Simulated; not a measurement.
# TaN: a Ta vacancy

Aim: put a Ta vacancy into a supercell of TaN (P6_3/mmc host), relax it, and see where its spin, its levels and any extra charge sit.

Program: an electronic-structure code. Level of theory: DFT PBE, scalar-relativistic, plane waves, PAW. These are calculated values, not measurements.

## 1. The system as given

Symmetry: P6_3/mmc, No. 194, hexagonal system. Conventional cell: a = 3.048 Å, b = 3.048 Å, c = 4.918 Å, α = 90.00°, β = 90.00°, γ = 120.00°. Around Ta (site symmetry -3m) lie 6 N at 2.15 Å and 2 Ta at 2.46 Å. N (site symmetry -6m2) has 6 Ta at 2.15 Å in its first shell of neighbours.

As a file:

```
CELL_PARAMETERS angstrom
-4.57200 2.63964 4.91800
4.57200 -2.63964 4.91800
4.57200 7.91894 -4.91800
ATOMIC_POSITIONS crystal
Ta 0.00000 0.00000 0.00000
Ta 0.50000 0.50000 0.00000
Ta 0.33333 0.83333 0.16667
Ta 0.83333 0.33333 0.16667
Ta 0.66667 0.66667 0.33333
Ta 0.16667 0.16667 0.33333
Ta 0.00000 0.50000 0.50000
Ta 0.50000 0.00000 0.50000
Ta 0.33333 0.33333 0.66667
Ta 0.83333 0.83333 0.66667
Ta 0.66667 0.16667 0.83333
Ta 0.16667 0.66667 0.83333
Ta 0.25000 0.25000 0.00000
Ta 0.75000 0.75000 0.00000
Ta 0.58333 0.08333 0.16667
Ta 0.08333 0.58333 0.16667
Ta 0.91667 0.91667 0.33333
Ta 0.41667 0.41667 0.33333
Ta 0.25000 0.75000 0.50000
Ta 0.75000 0.25000 0.50000
Ta 0.58333 0.58333 0.66667
Ta 0.08333 0.08333 0.66667
Ta 0.91667 0.41667 0.83333
Ta 0.41667 0.91667 0.83333
N 0.29167 0.12500 0.16667
N 0.79167 0.62500 0.16667
N 0.62500 0.95833 0.33333
N 0.12500 0.45833 0.33333
N 0.95833 0.79167 0.50000
N 0.45833 0.29167 0.50000
N 0.29167 0.62500 0.66667
N 0.79167 0.12500 0.66667
N 0.62500 0.45833 0.83333
N 0.12500 0.95833 0.83333
N 0.95833 0.29167 0.00000
N 0.45833 0.79167 0.00000
N 0.37500 0.54167 0.16667
N 0.87500 0.04167 0.16667
N 0.70833 0.37500 0.33333
N 0.20833 0.87500 0.33333
N 0.04167 0.20833 0.50000
N 0.54167 0.70833 0.50000
N 0.37500 0.04167 0.66667
N 0.87500 0.54167 0.66667
N 0.70833 0.87500 0.83333
N 0.20833 0.37500 0.83333
N 0.04167 0.70833 0.00000
N 0.54167 0.20833 0.00000
```

The runs take a perfect supercell of 48 atoms; the defect goes to fractional position (0.000, 0.000, 0.000).

## 2. The perfect supercell

Input file input.yaml:

```yaml
crystal:
  lattice:
    - [-4.572, 2.639645, 4.918]
    - [4.572, -2.639645, 4.918]
    - [4.572, 7.918936, -4.918]
  atoms:
    - { symbol: Ta, position: [0.0, 0.0, 0.0] }
    - { symbol: Ta, position: [0.5, 0.5, 0.0] }
    - { symbol: Ta, position: [0.333333, 0.833333, 0.166667] }
    - { symbol: Ta, position: [0.833333, 0.333333, 0.166667] }
    - { symbol: Ta, position: [0.666667, 0.666667, 0.333333] }
    - { symbol: Ta, position: [0.166667, 0.166667, 0.333333] }
    - { symbol: Ta, position: [0.0, 0.5, 0.5] }
    - { symbol: Ta, position: [0.5, 0.0, 0.5] }
    - { symbol: Ta, position: [0.333333, 0.333333, 0.666667] }
    - { symbol: Ta, position: [0.833333, 0.833333, 0.666667] }
    - { symbol: Ta, position: [0.666667, 0.166667, 0.833333] }
    - { symbol: Ta, position: [0.166667, 0.666667, 0.833333] }
    - { symbol: Ta, position: [0.25, 0.25, 0.0] }
    - { symbol: Ta, position: [0.75, 0.75, 0.0] }
    - { symbol: Ta, position: [0.583333, 0.083333, 0.166667] }
    - { symbol: Ta, position: [0.083333, 0.583333, 0.166667] }
    - { symbol: Ta, position: [0.916667, 0.916667, 0.333333] }
    - { symbol: Ta, position: [0.416667, 0.416667, 0.333333] }
    - { symbol: Ta, position: [0.25, 0.75, 0.5] }
    - { symbol: Ta, position: [0.75, 0.25, 0.5] }
    - { symbol: Ta, position: [0.583333, 0.583333, 0.666667] }
    - { symbol: Ta, position: [0.083333, 0.083333, 0.666667] }
    - { symbol: Ta, position: [0.916667, 0.416667, 0.833333] }
    - { symbol: Ta, position: [0.416667, 0.916667, 0.833333] }
    - { symbol: "N", position: [0.291666, 0.125, 0.166667] }
    - { symbol: "N", position: [0.791666, 0.625, 0.166667] }
    - { symbol: "N", position: [0.625, 0.958334, 0.333333] }
    - { symbol: "N", position: [0.125, 0.458334, 0.333333] }
    - { symbol: "N", position: [0.958333, 0.791667, 0.5] }
    - { symbol: "N", position: [0.458333, 0.291667, 0.5] }
    - { symbol: "N", position: [0.291666, 0.625, 0.666667] }
    - { symbol: "N", position: [0.791666, 0.125, 0.666667] }
    - { symbol: "N", position: [0.625, 0.458334, 0.833333] }
    - { symbol: "N", position: [0.125, 0.958334, 0.833333] }
    - { symbol: "N", position: [0.958333, 0.291667, 0.0] }
    - { symbol: "N", position: [0.458333, 0.791667, 0.0] }
    - { symbol: "N", position: [0.375, 0.541666, 0.166667] }
    - { symbol: "N", position: [0.875, 0.041666, 0.166667] }
    - { symbol: "N", position: [0.708334, 0.375, 0.333333] }
    - { symbol: "N", position: [0.208334, 0.875, 0.333333] }
    - { symbol: "N", position: [0.041667, 0.208333, 0.5] }
    - { symbol: "N", position: [0.541667, 0.708333, 0.5] }
    - { symbol: "N", position: [0.375, 0.041666, 0.666667] }
    - { symbol: "N", position: [0.875, 0.541666, 0.666667] }
    - { symbol: "N", position: [0.708334, 0.875, 0.833333] }
    - { symbol: "N", position: [0.208334, 0.375, 0.833333] }
    - { symbol: "N", position: [0.041667, 0.708333, 0.0] }
    - { symbol: "N", position: [0.541667, 0.208333, 0.0] }
basis:
  ecutwfc: 420
  fft_grid_basis: typed
kpoints:
  mp_grid: { grid: [2, 2, 2] }
hamiltonian:
  xc: pbe
  pseudopotentials: { kind: paw }
scf:
  occupations: { method: gaussian, width: 0.05 }
output:
  forces: true
  stress: false
  eigenvalues: true
  bader: false
  write_density: true
  volumetric_format: npy
```

Started as:

```console
dft run input.yaml --threads 8 --pin off --max-ram 16384MiB --backend cpu --events-out ev --progress --plain --runs-dir out
```

What it wrote, shortened:

```text
Warning: the atoms were moved onto the symmetric positions of the space group found under crystal.symmetry.tolerance 1.0e-5 (fractional; no operation is sought that the atoms, as they stand in a round, miss by more than twice it, and no atom is moved by as much as it), and the run uses [...]
Warning: RAYON_NUM_THREADS=8 ignored (pool sized by the plan → 8); use --threads N
[...]
Pseudopotentials: kind: paw
Pseudopotential: Ta, paw, valence charge 13, recommended cutoff 420 eV (normal), Ta.paw
Pseudopotential: N, paw, valence charge 5, recommended cutoff 420 eV (normal), N.paw
Functional definition: PBE
[...]
Crystal: 48 atoms, lattice volume = 474.821 Å³
Basis set: ecut = 420 eV, 9315 PW (Γ), exchange–correlation on 100×100×144 points (8 copies of the dense FFT grid, shifted against one another)
[...]
SCF iter   7: F=-247601.052308 eV  HF=-247601.052308 eV  |F-HF|=6.40e-10  |Δ(HF+E_count)|=   4.40e-8  Δρ=1.73e-6  dr2=9.08e-9  ethr=2.31e-11  ⟨swp⟩=33.6  Hψ=5984  notcnv=0
[...]
SCF converged after 7 iterations
Free energy (F): -247601.052308 eV
[...]
E sigma→0 (E₀):  -247601.017772 eV
Entropy (-TS):   -0.069073 eV (-1.439 meV/atom)
Fermi energy:    22.930701 eV
[...]
--- Forces (eV/Å), atoms counted from 1 ---
  atom   1  Ta    -0.00000000    -0.00000000     0.00000000
  atom   2  Ta    -0.00000000    -0.00000000     0.00000000
  atom   3  Ta     0.00000000     0.00000000    -0.00000000
  atom   4  Ta     0.00000000    -0.00000000     0.00000000
  atom   5  Ta    -0.00000000    -0.00000000     0.00000000
  atom   6  Ta     0.00000000     0.00000000    -0.00000000
  atom   7  Ta     0.00000000     0.00000000     0.00000000
  atom   8  Ta    -0.00000000    -0.00000000     0.00000000
[...]
--- Band table (eV; the first three rows and the last of 5) ---
[...]
```

Wall time 5.9 s (8 threads of Arm Neoverse V2, shared host); peak memory 2.9 GiB.

## 3. Relaxing the defect cell

Atoms within 3.2 Å of the site are nudged at random by about 0.03 Å, and the nearest get small starting moments, so that symmetry and spin can break.

Input file input.yaml:

```yaml
crystal:
  lattice:
    - [-4.572, 2.639645, 4.918]
    - [4.572, -2.639645, 4.918]
    - [4.572, 7.918936, -4.918]
  atoms:
    - { symbol: Ta, position: [0.5, 0.5, 0.0] }
    - { symbol: Ta, position: [0.3209240863, 0.8318480841, 0.1650444383] }
    - { symbol: Ta, position: [0.828270642, 0.337765838, 0.1648590765] }
    - { symbol: Ta, position: [0.666667, 0.666667, 0.333333] }
    - { symbol: Ta, position: [0.1657960023, 0.1632258475, 0.3302740726] }
    - { symbol: Ta, position: [0.0, 0.5, 0.5] }
    - { symbol: Ta, position: [0.5, 0.0, 0.5] }
    - { symbol: Ta, position: [0.333333, 0.333333, 0.666667] }
    - { symbol: Ta, position: [0.8355458532, 0.8326797392, 0.6640754882] }
    - { symbol: Ta, position: [0.6676938991, 0.1676809769, 0.8375568418] }
    - { symbol: Ta, position: [0.1610379455, 0.6728365039, 0.8313498892] }
    - { symbol: Ta, position: [0.2582222769, 0.25684312, 0.0078955772] }
    - { symbol: Ta, position: [0.7460541647, 0.7564160026, 0.0011698264] }
    - { symbol: Ta, position: [0.583333, 0.083333, 0.166667] }
    - { symbol: Ta, position: [0.083333, 0.583333, 0.166667] }
    - { symbol: Ta, position: [0.916667, 0.916667, 0.333333] }
    - { symbol: Ta, position: [0.416667, 0.416667, 0.333333] }
    - { symbol: Ta, position: [0.25, 0.75, 0.5] }
    - { symbol: Ta, position: [0.75, 0.25, 0.5] }
    - { symbol: Ta, position: [0.583333, 0.583333, 0.666667] }
    - { symbol: Ta, position: [0.083333, 0.083333, 0.666667] }
    - { symbol: Ta, position: [0.916667, 0.416667, 0.833333] }
    - { symbol: Ta, position: [0.416667, 0.916667, 0.833333] }
    - { symbol: "N", position: [0.2856647152, 0.1227211069, 0.168046764], spin: 0.5 }
    - { symbol: "N", position: [0.791666, 0.625, 0.166667] }
    - { symbol: "N", position: [0.625, 0.958334, 0.333333] }
    - { symbol: "N", position: [0.125, 0.458334, 0.333333] }
    - { symbol: "N", position: [0.958333, 0.791667, 0.5] }
    - { symbol: "N", position: [0.458333, 0.291667, 0.5] }
    - { symbol: "N", position: [0.291666, 0.625, 0.666667] }
    - { symbol: "N", position: [0.791666, 0.125, 0.666667] }
    - { symbol: "N", position: [0.625, 0.458334, 0.833333] }
    - { symbol: "N", position: [0.1265019298, 0.9658244162, 0.8318135962], spin: 0.5 }
    - { symbol: "N", position: [0.9594998056, 0.2889915048, -0.0031064998], spin: 0.5 }
    - { symbol: "N", position: [0.458333, 0.791667, 0.0] }
    - { symbol: "N", position: [0.375, 0.541666, 0.166667] }
    - { symbol: "N", position: [0.877963356, 0.0436352889, 0.1658634736], spin: 0.5 }
    - { symbol: "N", position: [0.708334, 0.375, 0.333333] }
    - { symbol: "N", position: [0.208334, 0.875, 0.333333] }
    - { symbol: "N", position: [0.041667, 0.208333, 0.5] }
    - { symbol: "N", position: [0.541667, 0.708333, 0.5] }
    - { symbol: "N", position: [0.375, 0.041666, 0.666667] }
    - { symbol: "N", position: [0.875, 0.541666, 0.666667] }
    - { symbol: "N", position: [0.7086207243, 0.867964091, 0.8307701388], spin: 0.5 }
    - { symbol: "N", position: [0.208334, 0.375, 0.833333] }
    - { symbol: "N", position: [0.0475215681, 0.7151006847, 0.0066192063], spin: 0.5 }
    - { symbol: "N", position: [0.541667, 0.208333, 0.0] }
magnetization:
  spin_polarized: true
basis:
  ecutwfc: 420
  fft_grid_basis: typed
kpoints:
  mp_grid: { grid: [2, 2, 2] }
hamiltonian:
  xc: pbe
  pseudopotentials: { kind: paw }
scf:
  occupations: { method: gaussian, width: 0.05 }
output:
  forces: true
  stress: false
  eigenvalues: false
  bader: false
  write_density: false
  volumetric_format: npy
  populations: true
relax:
  adjacent_minimum: "off"
  max_steps: 30
  f_tol: 0.05
```

Started as:

```console
dft run input.yaml --threads 8 --pin off --max-ram 16384MiB --backend cpu --events-out ev --progress --plain --runs-dir out
```

What it wrote:

```text
settings of this run that can trade accuracy for cost: output.eigenvalues: false. Do not mix this run's numbers with those of runs without the same settings; the input reference describes each key
Warning: RAYON_NUM_THREADS=8 ignored (pool sized by the plan → 8); use --threads N
Engine: dft, aarch64-unknown-linux-gnu
Pseudopotentials: kind: paw
Pseudopotential: Ta, paw, valence charge 13, recommended cutoff 420 eV (normal), Ta.paw
Pseudopotential: N, paw, valence charge 5, recommended cutoff 420 eV (normal), N.paw
Functional definition: PBE
  parameter kappa = 0.804
  parameter beta = 0.06672455060314922
  exchange = pbe_x(kappa = kappa, mu = beta*pi^2/3)
  correlation = pbe_c(beta = beta)
Crystal: 47 atoms, lattice volume = 474.821 Å³
Basis set: ecut = 420 eV, 9315 PW (Γ), exchange–correlation on 100×100×144 points (8 copies of the dense FFT grid, shifted against one another)
Bands: 258, of which v1, the nominal top of the filled ones, is band 210 counted from 1 (209 counted from 0)
Symmetry: 1 space group operations
Space group: P1 (ITA 1), of the structure as read, at distance tolerance 7.8e-5 Å
Magnetic group: BNS 1.1 (UNI 1), of the structure as read, at distance tolerance 7.8e-5 Å
k-points: 8
Non-local potential: Ta, projectors of the file, l = 0: 3, l = 1: 2, l = 2: 2, l = 3: 1
Non-local potential: N, projectors of the file, l = 0: 2, l = 1: 2, l = 2: 1
PAW form: soft (Blöchl's): semilocal exchange-correlation on the pseudo side does not see the compensation charge
PAW one-centre angular grid: Ta, 590 points (default); XC on 64 Gauss nodes
PAW one-centre angular grid: N, 110 points (default); XC on 64 Gauss nodes
Initial density: superposition of atomic densities (chi_scale 0.1, normalization cell, long waves kept (reshape's long-wave potential 0.21 eV rms))
Starting moments: Σ|m| = 3 μB on 6 of 47 sites
Initial wavefunctions: pseudopotential atomic-orbital guess
Functional: x = pbe(κ = 0.804, μ = 0.2195149727645171), c = pbe(β = 0.06672455060314922)
SCF iter   1: F=—  HF=-237662.069100 eV  |F-HF|=—  |Δ(HF+E_count)|=         —  Δρ=4.09e-2 (↑4.09e-2 ↓3.59e-2)  dr2=7.10e1  dr2_m=4.03e-1  M=0.728 μB ∫|m|=1.012 μB  β_m=0.30  ethr=3.10e-3  ⟨swp⟩=6.8  Hψ=15386  notcnv=0  defer=215
Mixer restart at iter 1: flushing history
preconditioner: auto → Kerker (q_TF=auto, 2.672 Å⁻¹)  [metal: Δε(μ)=0.004 eV  Ē_g=10.109 eV  σ=0.050 eV  W_gap=0.05  n_scr=154 (ndim 8)  ℏωp=26.1 eV  f_vac=0.000  D(μ)=34.07/eV (n_scr^D=364)]
spin=Collinear: Kerker preconditioning applied to the charge; magnetization (m = ρ↑ − ρ↓) channel mixes plain (no charge-response kernel on spin).
SCF iter   2: F=—  HF=-237661.361127 eV  |F-HF|=—  |Δ(HF+E_count)|=   7.08e-1  Δρ=2.63e-2 (↑2.63e-2 ↓2.48e-2)  dr2=2.68e1  dr2_m=2.57e-1  M=0.604 μB ∫|m|=0.824 μB  β_m=0.54  ethr=3.10e-3  ⟨swp⟩=2.0  Hψ=5228  notcnv=0  defer=616
SCF iter   3: F=—  HF=-237670.205643 eV  |F-HF|=—  |Δ(HF+E_count)|=    8.84e0  Δρ=1.15e-2 (↑8.63e-3 ↓1.15e-2)  dr2=2.17e0  dr2_m=3.89e-2  M=0.254 μB ∫|m|=0.370 μB  β_m=0.77  ethr=3.10e-3  ⟨swp⟩=2.0  Hψ=5524  notcnv=0  defer=624
SCF iter   4: F=—  HF=-237671.796790 eV  |F-HF|=—  |Δ(HF+E_count)|=    1.59e0  Δρ=4.02e-3 (↑4.02e-3 ↓3.78e-3)  dr2=3.27e-1  dr2_m=6.35e-4  M=0.074 μB ∫|m|=0.113 μB  β_m=0.77  ethr=5.17e-4  ⟨swp⟩=3.4  Hψ=6751  notcnv=0  defer=604
SCF iter   5: F=—  HF=-237671.834911 eV  |F-HF|=—  |Δ(HF+E_count)|=   3.81e-2  Δρ=1.61e-3 (↑1.61e-3 ↓1.54e-3)  dr2=6.76e-2  dr2_m=6.06e-5  M=0.044 μB ∫|m|=0.060 μB  β_m=0.88  ethr=7.80e-5  ⟨swp⟩=2.0  Hψ=5641  notcnv=0  defer=604
SCF iter   6: F=—  HF=-237671.884202 eV  |F-HF|=—  |Δ(HF+E_count)|=         —  Δρ=6.07e-4 (↑5.74e-4 ↓6.07e-4)  dr2=3.45e-2  dr2_m=1.19e-5  M=0.026 μB ∫|m|=0.030 μB  β_m=0.88  ethr=1.61e-5  ⟨swp⟩=2.0  Hψ=5669  notcnv=0  defer=604
SCF iter   7: F=—  HF=-237671.882872 eV  |F-HF|=—  |Δ(HF+E_count)|=   1.33e-3  Δρ=3.90e-4 (↑3.53e-4 ↓3.90e-4)  dr2=1.05e-2  dr2_m=1.36e-5  M=0.018 μB ∫|m|=0.022 μB  β_m=0.94  ethr=8.24e-6  ⟨swp⟩=2.0  Hψ=4362  notcnv=0  defer=604
[... 108 lines left out ...]
    - { symbol: Ta, position: [0.26425281277314316, 0.7292980788059986, 0.5001902763504897] }
    - { symbol: Ta, position: [0.7639421536058978, 0.22904328267495203, 0.49966754368093735] }
    - { symbol: Ta, position: [0.5699469459499569, 0.6050886866239695, 0.6669102585994356] }
    - { symbol: Ta, position: [0.06874031559960908, 0.10581320818560302, 0.6690746405521446] }
    - { symbol: Ta, position: [0.931173922428761, 0.39967600701993156, 0.8356693127674003] }
    - { symbol: Ta, position: [0.43149711528946394, 0.8968282141878624, 0.8343850199523599] }
    - { symbol: N, position: [0.30396952142480405, 0.13344854587028124, 0.17067043178078736] }
    - { symbol: N, position: [0.8070073778538075, 0.6469997874204163, 0.1624848445593436] }
    - { symbol: N, position: [0.6069573066014554, 0.9430752223456653, 0.33356748326763475] }
    - { symbol: N, position: [0.10571223982177452, 0.4460833125662653, 0.33342835543505267] }
    - { symbol: N, position: [0.9716632376173124, 0.8101335229505995, 0.4993873010409051] }
    - { symbol: N, position: [0.4721969169283523, 0.3107841497935784, 0.5005922314293267] }
    - { symbol: N, position: [0.27338694661456486, 0.6095474976377906, 0.6664412746942034] }
    - { symbol: N, position: [0.7722604487264552, 0.11278643823382475, 0.6666005231333327] }
    - { symbol: N, position: [0.6444922259556809, 0.48448796360768476, 0.8376641838806101] }
    - { symbol: N, position: [0.13316106729447538, 0.9627491867138216, 0.8295208574621986] }
    - { symbol: N, position: [0.9385435051270068, 0.2778143477677925, 4.498539353608999e-5] }
    - { symbol: N, position: [0.4555781142494592, 0.7737213970043163, -2.4481973314588457e-6] }
    - { symbol: N, position: [0.38438834237595687, 0.5421087879652368, 0.15867101800083253] }
    - { symbol: N, position: [0.895950082334521, 0.06523575021450018, 0.17085571137227434] }
    - { symbol: N, position: [0.6917239819910878, 0.3566537237910572, 0.3321994470147903] }
    - { symbol: N, position: [0.19384036512178632, 0.8592825234277246, 0.3334227935795984] }
    - { symbol: N, position: [0.060527083305781854, 0.22694544486660828, 0.5031976106952628] }
    - { symbol: N, position: [0.5573920269200278, 0.723815541127443, 0.4969015609283266] }
    - { symbol: N, position: [0.35951041108580994, 0.02455540581996088, 0.6679384078117029] }
    - { symbol: N, position: [0.8603643514362613, 0.5258893251586023, 0.6666599051849977] }
    - { symbol: N, position: [0.7252560624220469, 0.8945402652932255, 0.82931730153263] }
    - { symbol: N, position: [0.22583124443287325, 0.38363563098496645, 0.8415995177723604] }
    - { symbol: N, position: [0.03831307105972187, 0.6988621784523636, -1.541015211001251e-5] }
    - { symbol: N, position: [0.5194180077149357, 0.19106790081945432, 3.9341764256711764e-5] }
--- Löwdin populations: 47 sites ---
  site symbol       q [e]    m [muB]
     0     Ta     12.2232     0.0000
     1     Ta     12.1193     0.0000
     2     Ta     12.2345    -0.0000
     3     Ta     12.2746     0.0000
     4     Ta     12.1850    -0.0000
     5     Ta     12.2618    -0.0000
     6     Ta     12.2618    -0.0000
     7     Ta     12.2744     0.0000
     8     Ta     12.1854    -0.0000
     9     Ta     12.2337     0.0000
    10     Ta     12.1183     0.0000
    11     Ta     12.0433    -0.0000
    12     Ta     12.0393    -0.0000
    13     Ta     12.2434    -0.0000
    14     Ta     12.2395    -0.0000
    15     Ta     12.2477    -0.0000
    16     Ta     12.2570     0.0000
    17     Ta     12.2449    -0.0000
    18     Ta     12.2446     0.0000
    19     Ta     12.2479    -0.0000
    20     Ta     12.2583    -0.0000
    21     Ta     12.2396    -0.0000
    22     Ta     12.2436    -0.0000
    23      N      5.6974    -0.0000
    24      N      5.6971    -0.0000
    25      N      5.6798     0.0000
    26      N      5.6738     0.0000
    27      N      5.6804    -0.0000
    28      N      5.6805    -0.0000
    29      N      5.6799     0.0000
    30      N      5.6736     0.0000
    31      N      5.6969    -0.0000
    32      N      5.6970     0.0000
    33      N      5.6532    -0.0000
    34      N      5.6967     0.0000
    35      N      5.6908     0.0000
    36      N      5.6848     0.0000
    37      N      5.6784     0.0000
    38      N      5.6775     0.0000
    39      N      5.6818     0.0000
    40      N      5.6818    -0.0000
    41      N      5.6785     0.0000
    42      N      5.6776    -0.0000
    43      N      5.6851     0.0000
    44      N      5.6907     0.0000
    45      N      5.7317    -0.0000
    46      N      5.6860     0.0000
  spilling = 0.003885 (of n_electrons = 419.000000)
settings of this run that can trade accuracy for cost: output.eigenvalues: false. Do not mix this run's numbers with those of runs without the same settings; the input reference describes each key
```

It took 3.6 min on 8 threads of Arm Neoverse V2, shared host; peak memory 4.8 GiB.

```tsv
step	energy from step 1 (eV)	largest force component (eV/Å)
1	0.000	6.965
2	-1.948	1.904
3	-3.542	1.291
4	-3.361	2.782
5	-5.127	1.006
6	-5.571	0.686
7	-5.846	0.324
8	-5.884	0.184
9	-5.903	0.056
10	-5.904	0.028
```

(Continued in part 2 of 3.)
